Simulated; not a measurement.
**BN: Y on a B site**

What does Y on a B site do to the electrons of BN? The defect is relaxed in a supercell and its densities are compared with the perfect crystal's.

Program: an electronic-structure code. Level of theory: DFT PBE, scalar-relativistic, plane waves, PAW. These are calculated values, not measurements.

### Step 1. The system as given

It takes space group F-43m (No. 216, cubic). The conventional cell has a = 3.626 Å, b = 3.626 Å, c = 3.626 Å, α = 90.00°, β = 90.00°, γ = 90.00°. B (site symmetry -43m) has 4 N at 1.57 Å as nearest neighbours. N (site symmetry -43m) has 4 B at 1.57 Å as nearest neighbours.

As a file:

```cif
data_structure
_symmetry_space_group_name_H-M 'F-43m'
_symmetry_Int_Tables_number 216
_cell_length_a 3.6260
_cell_length_b 3.6260
_cell_length_c 3.6260
_cell_angle_alpha 90.000
_cell_angle_beta 90.000
_cell_angle_gamma 90.000
_cell_volume 47.67
loop_
_atom_site_label
_atom_site_type_symbol
_atom_site_symmetry_multiplicity
_atom_site_Wyckoff_symbol
_atom_site_fract_x
_atom_site_fract_y
_atom_site_fract_z
_atom_site_occupancy
B1 B 4 a 0.00000 0.00000 0.00000 1
N1 N 4 d 0.25000 0.25000 0.75000 1
```

The runs take a perfect supercell of 54 atoms; the defect goes to fractional position (0.000, 0.000, 0.000).

### Step 2. The perfect supercell

Contents of input.yaml:

```yaml
crystal:
  lattice:
    - [0.0, 5.439003, 5.439003]
    - [5.439003, 0.0, 5.439003]
    - [5.439003, 5.439003, 0.0]
  atoms:
    - { symbol: B, position: [0.0, 0.0, 0.0] }
    - { symbol: B, position: [0.0, 0.0, 0.333333] }
    - { symbol: B, position: [0.0, 0.0, 0.666667] }
    - { symbol: B, position: [0.0, 0.333333, 0.0] }
    - { symbol: B, position: [0.0, 0.333333, 0.333333] }
    - { symbol: B, position: [0.0, 0.333333, 0.666667] }
    - { symbol: B, position: [0.0, 0.666667, 0.0] }
    - { symbol: B, position: [0.0, 0.666667, 0.333333] }
    - { symbol: B, position: [0.0, 0.666667, 0.666667] }
    - { symbol: B, position: [0.333333, 0.0, 0.0] }
    - { symbol: B, position: [0.333333, 0.0, 0.333333] }
    - { symbol: B, position: [0.333333, 0.0, 0.666667] }
    - { symbol: B, position: [0.333333, 0.333333, 0.0] }
    - { symbol: B, position: [0.333333, 0.333333, 0.333333] }
    - { symbol: B, position: [0.333333, 0.333333, 0.666667] }
    - { symbol: B, position: [0.333333, 0.666667, 0.0] }
    - { symbol: B, position: [0.333333, 0.666667, 0.333333] }
    - { symbol: B, position: [0.333333, 0.666667, 0.666667] }
    - { symbol: B, position: [0.666667, 0.0, 0.0] }
    - { symbol: B, position: [0.666667, 0.0, 0.333333] }
    - { symbol: B, position: [0.666667, 0.0, 0.666667] }
    - { symbol: B, position: [0.666667, 0.333333, 0.0] }
    - { symbol: B, position: [0.666667, 0.333333, 0.333333] }
    - { symbol: B, position: [0.666667, 0.333333, 0.666667] }
    - { symbol: B, position: [0.666667, 0.666667, 0.0] }
    - { symbol: B, position: [0.666667, 0.666667, 0.333333] }
    - { symbol: B, position: [0.666667, 0.666667, 0.666667] }
    - { symbol: "N", position: [0.25, 0.25, 0.25] }
    - { symbol: "N", position: [0.25, 0.25, 0.583333] }
    - { symbol: "N", position: [0.25, 0.25, 0.916667] }
    - { symbol: "N", position: [0.25, 0.583333, 0.25] }
    - { symbol: "N", position: [0.25, 0.583333, 0.583333] }
    - { symbol: "N", position: [0.25, 0.583333, 0.916667] }
    - { symbol: "N", position: [0.25, 0.916667, 0.25] }
    - { symbol: "N", position: [0.25, 0.916667, 0.583333] }
    - { symbol: "N", position: [0.25, 0.916667, 0.916667] }
    - { symbol: "N", position: [0.583333, 0.25, 0.25] }
    - { symbol: "N", position: [0.583333, 0.25, 0.583333] }
    - { symbol: "N", position: [0.583333, 0.25, 0.916667] }
    - { symbol: "N", position: [0.583333, 0.583333, 0.25] }
    - { symbol: "N", position: [0.583333, 0.583333, 0.583333] }
    - { symbol: "N", position: [0.583333, 0.583333, 0.916667] }
    - { symbol: "N", position: [0.583333, 0.916667, 0.25] }
    - { symbol: "N", position: [0.583333, 0.916667, 0.583333] }
    - { symbol: "N", position: [0.583333, 0.916667, 0.916667] }
    - { symbol: "N", position: [0.916667, 0.25, 0.25] }
    - { symbol: "N", position: [0.916667, 0.25, 0.583333] }
    - { symbol: "N", position: [0.916667, 0.25, 0.916667] }
    - { symbol: "N", position: [0.916667, 0.583333, 0.25] }
    - { symbol: "N", position: [0.916667, 0.583333, 0.583333] }
    - { symbol: "N", position: [0.916667, 0.583333, 0.916667] }
    - { symbol: "N", position: [0.916667, 0.916667, 0.25] }
    - { symbol: "N", position: [0.916667, 0.916667, 0.583333] }
    - { symbol: "N", position: [0.916667, 0.916667, 0.916667] }
basis:
  ecutwfc: 420
  fft_grid_basis: typed
kpoints:
  mp_grid: { grid: [2, 2, 2] }
hamiltonian:
  xc: pbe
  pseudopotentials: { kind: paw }
scf:
  occupations: { method: gaussian, width: 0.05 }
output:
  forces: true
  stress: false
  eigenvalues: true
  bader: false
  write_density: true
  volumetric_format: npy
```

Launch:

```bash
$ dft run input.yaml --threads 4 --pin off --max-ram 10240MiB --backend cpu --events-out ev --progress --plain --runs-dir out
```

Standard output, shortened:

```text
Warning: the atoms were moved onto the symmetric positions of the space group found under crystal.symmetry.tolerance 1.0e-5 (fractional; no operation is sought that the atoms, as they stand in a round, miss by more than twice it, and no atom is moved by as much as it), and the run uses [...]
Warning: RAYON_NUM_THREADS=4 ignored (pool sized by the plan → 4); use --threads N
[...]
Pseudopotentials: kind: paw
Pseudopotential: B, paw, valence charge 3, recommended cutoff 420 eV (normal), B.paw
Pseudopotential: N, paw, valence charge 5, recommended cutoff 420 eV (normal), N.paw
Functional definition: PBE
[...]
Crystal: 54 atoms, lattice volume = 321.801 Å³
Basis set: ecut = 420 eV, 6231 PW (Γ), exchange–correlation on 108×108×108 points (8 copies of the dense FFT grid, shifted against one another)
[...]
k-points: 3 of 8
[...]
SCF iter   1: F=—  HF=-14641.335660 eV  |F-HF|=—  |Δ(HF+E_count)|=         —  Δρ=1.77e-3  dr2=6.35e-3  ethr=1.77e-3  ⟨swp⟩=5.0  Hψ=1925  notcnv=0  defer=96
[...]
SCF iter   6: F=-14641.340486 eV  HF=-14641.340486 eV  |F-HF|=5.71e-10  |Δ(HF+E_count)|=   2.93e-8  Δρ=4.07e-7  dr2=2.21e-10  ethr=1.06e-11  ⟨swp⟩=1.0  Hψ=1054  notcnv=0
[...]
SCF converged after 6 iterations
Free energy (F): -14641.340486 eV
[...]
E sigma→0 (E₀):  -14641.340486 eV
Fermi energy:    13.266241 eV
[...]
--- Forces (eV/Å), atoms counted from 1 ---
  atom   1  B     -0.00000000     0.00000000    -0.00000000
  atom   2  B     -0.00000000     0.00000000    -0.00000000
  atom   3  B     -0.00000000     0.00000000    -0.00000000
  atom   4  B     -0.00000000     0.00000000    -0.00000000
  atom   5  B     -0.00000000     0.00000000    -0.00000000
  atom   6  B     -0.00000000     0.00000000    -0.00000000
  atom   7  B     -0.00000000     0.00000000     0.00000000
  atom   8  B     -0.00000000     0.00000000     0.00000000
[...]
--- Band table (eV) ---
[...]
```

It took 0.98 s on 4 threads of AMD EPYC 9R45 (Zen 5), shared host; peak memory 1.1 GiB.

### Step 3. Relaxing the defect cell


Contents of input.yaml:

```yaml
crystal:
  lattice:
    - [0.0, 5.439003, 5.439003]
    - [5.439003, 0.0, 5.439003]
    - [5.439003, 5.439003, 0.0]
  atoms:
    - { symbol: "Y", position: [-0.0012845837, -0.0039126195, 0.0009059321], spin: 0.5 }
    - { symbol: B, position: [-0.0091601998, 0.0086949595, 0.3359020839] }
    - { symbol: B, position: [0.0032485797, -0.0021417864, 0.6673241816] }
    - { symbol: B, position: [0.0061852318, 0.3341144838, -0.0055754919] }
    - { symbol: B, position: [0.0, 0.333333, 0.333333] }
    - { symbol: B, position: [0.0044388439, 0.3326074437, 0.6677196539] }
    - { symbol: B, position: [0.0044017291, 0.6709879751, -0.0090969249] }
    - { symbol: B, position: [0.0021175901, 0.6627541305, 0.3326862602] }
    - { symbol: B, position: [0.0, 0.666667, 0.666667] }
    - { symbol: B, position: [0.3280451151, -0.0120026205, 0.0122863756] }
    - { symbol: B, position: [0.333333, 0.0, 0.333333] }
    - { symbol: B, position: [0.3336059333, 0.0021449296, 0.6585121559] }
    - { symbol: B, position: [0.333333, 0.333333, 0.0] }
    - { symbol: B, position: [0.333333, 0.333333, 0.333333] }
    - { symbol: B, position: [0.333333, 0.333333, 0.666667] }
    - { symbol: B, position: [0.33378353, 0.6763458841, -0.0059051882] }
    - { symbol: B, position: [0.333333, 0.666667, 0.333333] }
    - { symbol: B, position: [0.333333, 0.666667, 0.666667] }
    - { symbol: B, position: [0.6677398314, -0.0021234234, 0.0023605229] }
    - { symbol: B, position: [0.6724972248, -0.0047416119, 0.3351243484] }
    - { symbol: B, position: [0.666667, 0.0, 0.666667] }
    - { symbol: B, position: [0.6653991734, 0.3279954799, 0.0022515588] }
    - { symbol: B, position: [0.666667, 0.333333, 0.333333] }
    - { symbol: B, position: [0.666667, 0.333333, 0.666667] }
    - { symbol: B, position: [0.666667, 0.666667, 0.0] }
    - { symbol: B, position: [0.666667, 0.666667, 0.333333] }
    - { symbol: B, position: [0.666667, 0.666667, 0.666667] }
    - { symbol: "N", position: [0.25, 0.25, 0.25] }
    - { symbol: "N", position: [0.2502639115, 0.2411254065, 0.587211975] }
    - { symbol: "N", position: [0.2596888161, 0.2417745092, 0.9159390579] }
    - { symbol: "N", position: [0.2604022393, 0.5770434586, 0.2501188372] }
    - { symbol: "N", position: [0.25, 0.583333, 0.583333] }
    - { symbol: "N", position: [0.2522360419, 0.5785684566, 0.9083928036] }
    - { symbol: "N", position: [0.2546358671, 0.9135718649, 0.2503264555] }
    - { symbol: "N", position: [0.2519113849, 0.9198985593, 0.5781182882] }
    - { symbol: "N", position: [0.2411081401, 0.9256728008, 0.9127032607], spin: 0.5 }
    - { symbol: "N", position: [0.5797120133, 0.2526145139, 0.2476527389] }
    - { symbol: "N", position: [0.583333, 0.25, 0.583333] }
    - { symbol: "N", position: [0.584000323, 0.2566726498, 0.9073631223] }
    - { symbol: "N", position: [0.583333, 0.583333, 0.25] }
    - { symbol: "N", position: [0.583333, 0.583333, 0.583333] }
    - { symbol: "N", position: [0.583333, 0.583333, 0.916667] }
    - { symbol: "N", position: [0.5827273794, 0.9123491547, 0.2465764454] }
    - { symbol: "N", position: [0.583333, 0.916667, 0.583333] }
    - { symbol: "N", position: [0.583333, 0.916667, 0.916667] }
    - { symbol: "N", position: [0.9158281532, 0.2461393907, 0.2499397399] }
    - { symbol: "N", position: [0.9097217332, 0.2465547016, 0.5884452202] }
    - { symbol: "N", position: [0.9160243999, 0.2477397593, 0.9213097454], spin: 0.5 }
    - { symbol: "N", position: [0.9181454335, 0.589825876, 0.2495143093] }
    - { symbol: "N", position: [0.916667, 0.583333, 0.583333] }
    - { symbol: "N", position: [0.916667, 0.583333, 0.916667] }
    - { symbol: "N", position: [0.9276183359, 0.9038305955, 0.2576252164], spin: 0.5 }
    - { symbol: "N", position: [0.916667, 0.916667, 0.583333] }
    - { symbol: "N", position: [0.9232173584, 0.9108237759, 0.9183840462], spin: 0.5 }
magnetization:
  spin_polarized: true
basis:
  ecutwfc: 420
  fft_grid_basis: typed
kpoints:
  mp_grid: { grid: [2, 2, 2] }
hamiltonian:
  xc: pbe
  pseudopotentials: { kind: paw }
scf:
  occupations: { method: gaussian, width: 0.05 }
output:
  forces: true
  stress: false
  eigenvalues: false
  bader: false
  write_density: false
  volumetric_format: npy
  populations: true
relax:
  adjacent_minimum: "off"
  max_steps: 25
  f_tol: 0.05
```

Launch:

```bash
$ dft run input.yaml --threads 4 --pin off --max-ram 10240MiB --backend cpu --events-out ev --progress --plain --runs-dir out
```

Standard output:

```text
settings of this run that can trade accuracy for cost: output.eigenvalues: false. Do not mix this run's numbers with those of runs without the same settings; the input reference describes each key
Warning: RAYON_NUM_THREADS=4 ignored (pool sized by the plan → 4); use --threads N
Engine: dft, x86_64-unknown-linux-gnu
[... 1 set-up line as earlier in the session ...]
Pseudopotential: Y, paw, valence charge 11, recommended cutoff 420 eV (normal), Y.paw
[... 3 set-up lines as earlier in the session ...]
  parameter kappa = 0.804
  parameter beta = 0.06672455060314922
  exchange = pbe_x(kappa = kappa, mu = beta*pi^2/3)
  correlation = pbe_c(beta = beta)
Crystal: 54 atoms, lattice volume = 321.801 Å³
Basis set: ecut = 420 eV, 6231 PW (Γ), exchange–correlation on 108×108×108 points (8 copies of the dense FFT grid, shifted against one another)
Bands: 168, of which v1, the nominal top of the filled ones, is band 112 counted from 1 (111 counted from 0)
Symmetry: 1 space group operations
Space group: P1 (ITA 1), of the structure as read, at distance tolerance 6.9e-5 Å
Magnetic group: BNS 1.1 (UNI 1), of the structure as read, at distance tolerance 6.9e-5 Å
k-points: 8
Non-local potential: Y, projectors of the file, l = 0: 3, l = 1: 2, l = 2: 2, l = 3: 1
Non-local potential: B, projectors of the file, l = 0: 2, l = 1: 2, l = 2: 1
Non-local potential: N, projectors of the file, l = 0: 2, l = 1: 2, l = 2: 1
PAW form: soft (Blöchl's): semilocal exchange-correlation on the pseudo side does not see the compensation charge
PAW one-centre angular grid: Y, 590 points (default); XC on 64 Gauss nodes
PAW one-centre angular grid: B, 110 points (default); XC on 64 Gauss nodes
PAW one-centre angular grid: N, 110 points (default); XC on 64 Gauss nodes
Initial density: superposition of atomic densities (chi_scale 0.1, normalization cell, long waves kept (reshape's long-wave potential 0.10 eV rms))
Starting moments: Σ|m| = 2.5 μB on 5 of 54 sites
Initial wavefunctions: pseudopotential atomic-orbital guess
Functional: x = pbe(κ = 0.804, μ = 0.2195149727645171), c = pbe(β = 0.06672455060314922)
SCF iter   1: F=—  HF=-18261.827886 eV  |F-HF|=—  |Δ(HF+E_count)|=         —  Δρ=7.86e-2 (↑7.05e-2 ↓7.86e-2)  dr2=6.69e1  dr2_m=4.99e-1  M=0.000 μB ∫|m|=0.420 μB  β_m=0.30  ethr=3.10e-3  ⟨swp⟩=6.0  Hψ=11054  notcnv=0  defer=608
Mixer restart at iter 1: flushing history
preconditioner: auto → Resta (q_TF=auto, 2.568 Å⁻¹)  ε∞=4.0  [insulator: Δε(μ)=2.498 eV  Ē_g=17.528 eV  σ=0.050 eV  W_gap=1.00  n_scr=88 (ndim 8)  ℏωp=30.4 eV  f_vac=0.000  D(μ)=0.00/eV (n_scr^D=0)  ε∞_Penn≈4.0]
spin=Collinear: Resta preconditioning applied to the charge; magnetization (m = ρ↑ − ρ↓) channel mixes plain (no charge-response kernel on spin).
SCF iter   2: F=—  HF=-18277.240504 eV  |F-HF|=—  |Δ(HF+E_count)|=    1.54e1  Δρ=5.33e-2 (↑4.61e-2 ↓5.33e-2)  dr2=3.18e1  dr2_m=2.70e-1  M=0.000 μB ∫|m|=0.323 μB  β_m=0.58  ethr=3.10e-3  ⟨swp⟩=3.0  Hψ=4860  notcnv=0  defer=766
SCF iter   3: F=—  HF=-18300.146547 eV  |F-HF|=—  |Δ(HF+E_count)|=    2.29e1  Δρ=1.19e-2 (↑1.17e-2 ↓1.19e-2)  dr2=1.69e0  dr2_m=1.15e-2  M=0.000 μB ∫|m|=0.094 μB  β_m=0.64  ethr=3.10e-3  ⟨swp⟩=4.6  Hψ=4916  notcnv=0  defer=766
SCF iter   4: F=—  HF=-18300.095998 eV  |F-HF|=—  |Δ(HF+E_count)|=   5.05e-2  Δρ=4.29e-3 (↑4.29e-3 ↓4.07e-3)  dr2=1.43e-1  dr2_m=3.58e-4  M=0.000 μB ∫|m|=0.028 μB  β_m=0.82  ethr=7.54e-4  ⟨swp⟩=3.8  Hψ=4722  notcnv=0  defer=794
SCF iter   5: F=—  HF=-18300.155497 eV  |F-HF|=—  |Δ(HF+E_count)|=         —  Δρ=6.17e-4 (↑6.17e-4 ↓6.02e-4)  dr2=3.19e-3  dr2_m=6.73e-6  M=0.000 μB ∫|m|=0.005 μB  β_m=0.82  ethr=6.38e-5  ⟨swp⟩=2.0  Hψ=4982  notcnv=0  defer=794
Mixer restart at iter 5: flushing history
[... 120 lines left out ...]
    - { symbol: B, position: [0.6672810340988046, 0.6657532766871516, 0.6662833321443544] }
    - { symbol: N, position: [0.25075925671057664, 0.2491482103081157, 0.2496938757028055] }
    - { symbol: N, position: [0.250602741708967, 0.2490315036320779, 0.5842198844415885] }
    - { symbol: N, position: [0.250594942522646, 0.24903346650886238, 0.9154034727336527] }
    - { symbol: N, position: [0.2505826566165051, 0.5837353760901183, 0.24956441780335914] }
    - { symbol: N, position: [0.250760689043082, 0.5824696990508236, 0.58302449149107] }
    - { symbol: N, position: [0.2505909472432995, 0.5837087197710877, 0.9154306522312083] }
    - { symbol: N, position: [0.2505589456690689, 0.9148719853432137, 0.2496178933508757] }
    - { symbol: N, position: [0.250582532760747, 0.9148584546679996, 0.584269671240425] }
    - { symbol: N, position: [0.3100107203146234, 0.8961058099080306, 0.8966181244629161] }
    - { symbol: N, position: [0.5853346872977323, 0.24900604677794577, 0.2495473788575251] }
    - { symbol: N, position: [0.5840562456722243, 0.24921774639305277, 0.5829877161421974] }
    - { symbol: N, position: [0.5853450955708663, 0.2489942721129858, 0.9153803993107046] }
    - { symbol: N, position: [0.5840442501249028, 0.5824869642782253, 0.24972883991065142] }
    - { symbol: N, position: [0.5840395762070082, 0.5824707418034837, 0.583017157644923] }
    - { symbol: N, position: [0.5832121192715515, 0.5817962436794587, 0.9171294703547973] }
    - { symbol: N, position: [0.5853336355131307, 0.9148582417685858, 0.24956951790809423] }
    - { symbol: N, position: [0.5832183169780669, 0.9165812581800621, 0.582365274905311] }
    - { symbol: N, position: [0.5832002626187627, 0.9166240646399324, 0.917142902603501] }
    - { symbol: N, position: [0.916454543739851, 0.24904611851713326, 0.24953132884877982] }
    - { symbol: N, position: [0.9164581020199838, 0.24901129093690316, 0.5842594040953859] }
    - { symbol: N, position: [0.897567797184906, 0.30883627482686415, 0.8964352504448051] }
    - { symbol: N, position: [0.9164299937715357, 0.5837570935965639, 0.2495410272168136] }
    - { symbol: N, position: [0.9181573021064576, 0.5817018776814468, 0.5822789172545995] }
    - { symbol: N, position: [0.9181349873864858, 0.5817308765533084, 0.9171434863171664] }
    - { symbol: N, position: [0.8975280263520495, 0.8958771217637538, 0.3094567123881172] }
    - { symbol: N, position: [0.918140770425285, 0.9165931924981096, 0.5822870354003221] }
    - { symbol: N, position: [0.8975288332061823, 0.8959023038072221, 0.896423643304532] }
--- Löwdin populations: 54 sites ---
  site symbol       q [e]    m [muB]
     0      Y     10.2421    -0.0000
     1      B      2.7130    -0.0000
     2      B      2.7131    -0.0000
     3      B      2.7130    -0.0000
     4      B      2.6861     0.0000
     5      B      2.7130    -0.0000
     6      B      2.7130    -0.0000
     7      B      2.7130    -0.0000
     8      B      2.6729    -0.0000
     9      B      2.7130    -0.0000
    10      B      2.6861    -0.0000
    11      B      2.7130    -0.0000
    12      B      2.6861    -0.0000
    13      B      2.6861    -0.0000
    14      B      2.6935    -0.0000
    15      B      2.7130    -0.0000
    16      B      2.6935    -0.0000
    17      B      2.6935    -0.0000
    18      B      2.7130    -0.0000
    19      B      2.7130    -0.0000
    20      B      2.6730    -0.0000
    21      B      2.7130    -0.0000
    22      B      2.6935    -0.0000
    23      B      2.6935    -0.0000
    24      B      2.6730    -0.0000
    25      B      2.6935    -0.0000
    26      B      2.6730    -0.0000
    27      N      5.2804    -0.0000
    28      N      5.2893     0.0000
    29      N      5.2893     0.0000
    30      N      5.2893     0.0000
    31      N      5.2821     0.0000
    32      N      5.2893     0.0000
    33      N      5.2893     0.0000
    34      N      5.2893     0.0000
    35      N      5.3445     0.0000
    36      N      5.2894     0.0000
    37      N      5.2821     0.0000
    38      N      5.2893     0.0000
    39      N      5.2821     0.0000
    40      N      5.2821     0.0000
    41      N      5.2570     0.0000
    42      N      5.2894     0.0000
    43      N      5.2569     0.0000
    44      N      5.2569     0.0000
    45      N      5.2894    -0.0000
    46      N      5.2894     0.0000
    47      N      5.3442     0.0000
    48      N      5.2894     0.0000
    49      N      5.2569     0.0000
    50      N      5.2569     0.0000
    51      N      5.3442     0.0000
    52      N      5.2569     0.0000
    53      N      5.3442     0.0000
  spilling = 0.003595 (of n_electrons = 224.000000)
settings of this run that can trade accuracy for cost: output.eigenvalues: false. Do not mix this run's numbers with those of runs without the same settings; the input reference describes each key
```

It took 28 s on 4 threads of AMD EPYC 9R45 (Zen 5), shared host; peak memory 2 GiB.

```csv
step,energy from step 1 (eV),largest force component (eV/Å)
1,0.000,20.494
2,-17.181,8.872
3,-22.605,1.108
4,-22.763,0.037
5,-22.763,0.036
```

[end of part 1 of 3]
